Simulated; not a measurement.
**Molecular dynamics of LiW₈O₂₄**

Input:

```yaml
accuracy: low
crystal:
  lattice:
    - [5.478166, -5.481505, 0.0]
    - [5.478166, 5.481505, 0.0]
    - [0.0, 0.0, 7.697563]
  atoms:
    - { symbol: W, position: [0.26085182, 0.22855578, 0.73639503] }
    - { symbol: W, position: [0.2315632, 0.27148494, 0.23347085] }
    - { symbol: O, position: [0.25542743, 0.27374217, 0.51130458] }
    - { symbol: O, position: [0.23978745, 0.27887272, -0.0009495] }
    - { symbol: O, position: [0.25280536, -0.00025423, 0.27819585] }
    - { symbol: O, position: [0.49987175, 0.22885189, 0.23658067] }
    - { symbol: O, position: [0.21494637, 0.51518221, 0.76836297] }
    - { symbol: O, position: [-0.01096333, 0.2618591, 0.75545079] }
    - { symbol: W, position: [0.27172614, 0.73732746, 0.72821957] }
    - { symbol: W, position: [0.22985738, 0.77373657, 0.23211649] }
    - { symbol: O, position: [0.28602832, 0.74941207, 0.50204482] }
    - { symbol: O, position: [0.25944448, 0.7586153, 0.00755628] }
    - { symbol: O, position: [0.25015483, 0.49834536, 0.27231862] }
    - { symbol: O, position: [0.50239483, 0.73093558, 0.24633399] }
    - { symbol: O, position: [0.23853613, 0.99875836, 0.75515059] }
    - { symbol: O, position: [-0.0026595, 0.76241519, 0.76436903] }
    - { symbol: W, position: [0.7514133, 0.22074789, 0.73135681] }
    - { symbol: W, position: [0.73117081, 0.27112204, 0.22943962] }
    - { symbol: O, position: [0.74185188, 0.22639805, 0.5038728] }
    - { symbol: O, position: [0.77416127, 0.2921346, 0.00331455] }
    - { symbol: O, position: [0.74845507, -0.0066541, 0.2431496] }
    - { symbol: O, position: [1.00147938, 0.2254653, 0.2582667] }
    - { symbol: O, position: [0.74900563, 0.50679796, 0.74743017] }
    - { symbol: O, position: [0.49689961, 0.26664789, 0.76913516] }
    - { symbol: W, position: [0.76522943, 0.73714338, 0.72359543] }
    - { symbol: W, position: [0.72939939, 0.76494116, 0.22652918] }
    - { symbol: O, position: [0.76149238, 0.76417635, 0.49791222] }
    - { symbol: O, position: [0.78420302, 0.70798298, 0.01266892] }
    - { symbol: O, position: [0.74945816, 0.49117273, 0.29518779] }
    - { symbol: O, position: [1.00571664, 0.73299367, 0.26712129] }
    - { symbol: O, position: [0.73411598, 0.99518636, 0.79030498] }
    - { symbol: O, position: [0.50296722, 0.74862537, 0.77808348] }
    - { symbol: Li, position: [0.98722229, 0.47795891, 0.88972226], spin: 1.0 }
magnetization:
  spin_polarized: true
basis:
  ecutwfc: 420.0
kpoints:
  mp_grid: { grid: [1, 1, 1] }
hamiltonian:
  xc: lda
  pseudopotentials: { kind: paw, paw: { folder: soft_1 } }
scf:
  occupations: { method: fermi_dirac, width: 0.02 }
  lower_state_search: "off"
md:
  timestep: 1
  n_steps: 190
  ensemble: nvt_langevin
  temperature: 900.0
  initial_velocities: maxwell_boltzmann
  seed: 366414
  friction: 0.005
```

Launched with:

```bash
$ dft run input.yaml --threads 2 --pin off --max-ram 5120MiB --backend cpu --events-out ev --progress --plain --runs-dir out
```

It starts from a partly relaxed structure (largest force component 0.32 eV/Å).

Output, in part (step lines):

```
md step     0: t =     0.00 fs  T =   872.7 K  F+E_penalty+E_count = -94581.32721226 eV  E_kin = 3.722688 eV  (22 SCF iters)
md step     1: t =     1.00 fs  T =   886.7 K  F+E_penalty+E_count = -94581.30457723 eV  E_kin = 3.782191 eV  (11 SCF iters)
md step     2: t =     2.00 fs  T =   863.2 K  F+E_penalty+E_count = -94581.22998519 eV  E_kin = 3.682078 eV  (11 SCF iters)
md step     3: t =     3.00 fs  T =   850.0 K  F+E_penalty+E_count = -94581.10730629 eV  E_kin = 3.625790 eV  (11 SCF iters)
md step     4: t =     4.00 fs  T =   791.3 K  F+E_penalty+E_count = -94580.94988976 eV  E_kin = 3.375388 eV  (11 SCF iters)
md step     5: t =     5.00 fs  T =   748.5 K  F+E_penalty+E_count = -94580.77368225 eV  E_kin = 3.192606 eV  (11 SCF iters)
md step     6: t =     6.00 fs  T =   667.6 K  F+E_penalty+E_count = -94580.59530251 eV  E_kin = 2.847547 eV  (11 SCF iters)
md step     7: t =     7.00 fs  T =   645.5 K  F+E_penalty+E_count = -94580.42823236 eV  E_kin = 2.753582 eV  (11 SCF iters)
[... lines left out ...]
```

The steps, from the saved trajectory:

```
time (fs)  T (K)  potential energy less start (eV)
      0.0    873                             0.000
      6.0    668                             0.732
     12.0    489                             1.400
     18.0    484                             1.518
     24.0    481                             1.922
     30.0    432                             2.157
     36.0    524                             1.866
     42.0    541                             1.854
     48.0    597                             2.132
     54.0    517                             2.365
     60.0    593                             2.167
     66.0    601                             2.006
     72.0    612                             1.930
     78.0    678                             1.748
     84.0    770                             1.578
     90.0    679                             1.969
     96.0    715                             2.031
    102.0    712                             2.139
    108.0    609                             2.453
    114.0    602                             2.448
    120.0    620                             2.207
    126.0    613                             2.206
    132.0    542                             2.681
    138.0    552                             2.758
    144.0    738                             2.259
    150.0    801                             2.050
    156.0    771                             2.272
    162.0    844                             1.866
    168.0    941                             1.485
    174.0    820                             2.055
    180.0    779                             2.150
    186.0    850                             1.735
```

The run went to its last step. The mean temperature of the second half is 20 % below the set value. A run of 0.19 ps of so small a system gives no equilibrium averages. Limits of this set-up: coarse k mesh, PAW files made for another functional, low accuracy level.

Mean squared displacements from the first frame to the last, about the centre of mass: W 0.04 Å², O 0.10 Å², Li 0.06 Å².

Last frame:

```xyz
33
Lattice="5.4782 -5.4815 0.0000 5.4782 5.4815 0.0000 0.0000 0.0000 7.6976" Properties=species:S:1:pos:R:3
W 2.565 -0.219 5.785
W 2.773 0.065 1.794
O 3.050 -0.220 4.115
O 2.471 -0.345 0.116
O 1.487 -1.554 2.202
O 4.192 -1.538 1.731
O 4.023 1.312 6.112
O 1.280 1.096 5.984
W 5.439 2.605 5.669
W 5.568 2.828 1.955
O 5.607 2.279 3.916
O 5.524 2.425 0.259
O 4.031 1.217 2.236
O 6.970 1.254 2.076
O 6.749 3.861 6.014
O 4.042 3.958 5.841
W 5.329 -2.793 5.535
W 5.437 -2.817 1.605
O 5.340 -2.985 3.736
O 5.742 -3.280 -0.047
O 4.185 -4.505 1.924
O 6.768 -4.428 2.232
O 6.782 -1.702 5.932
O 4.118 -1.716 6.202
W 8.286 0.004 5.598
W 8.217 -0.030 1.770
O 7.986 -0.231 3.895
O 8.270 -0.409 0.039
O 6.888 -1.746 1.847
O 9.600 -1.642 2.246
O 9.489 1.275 5.867
O 6.684 1.122 5.975
Li 8.223 -2.779 6.870
```

The run took 25 min on 2 threads of Arm Neoverse V1, on a shared host, peak memory 0.67 GiB.
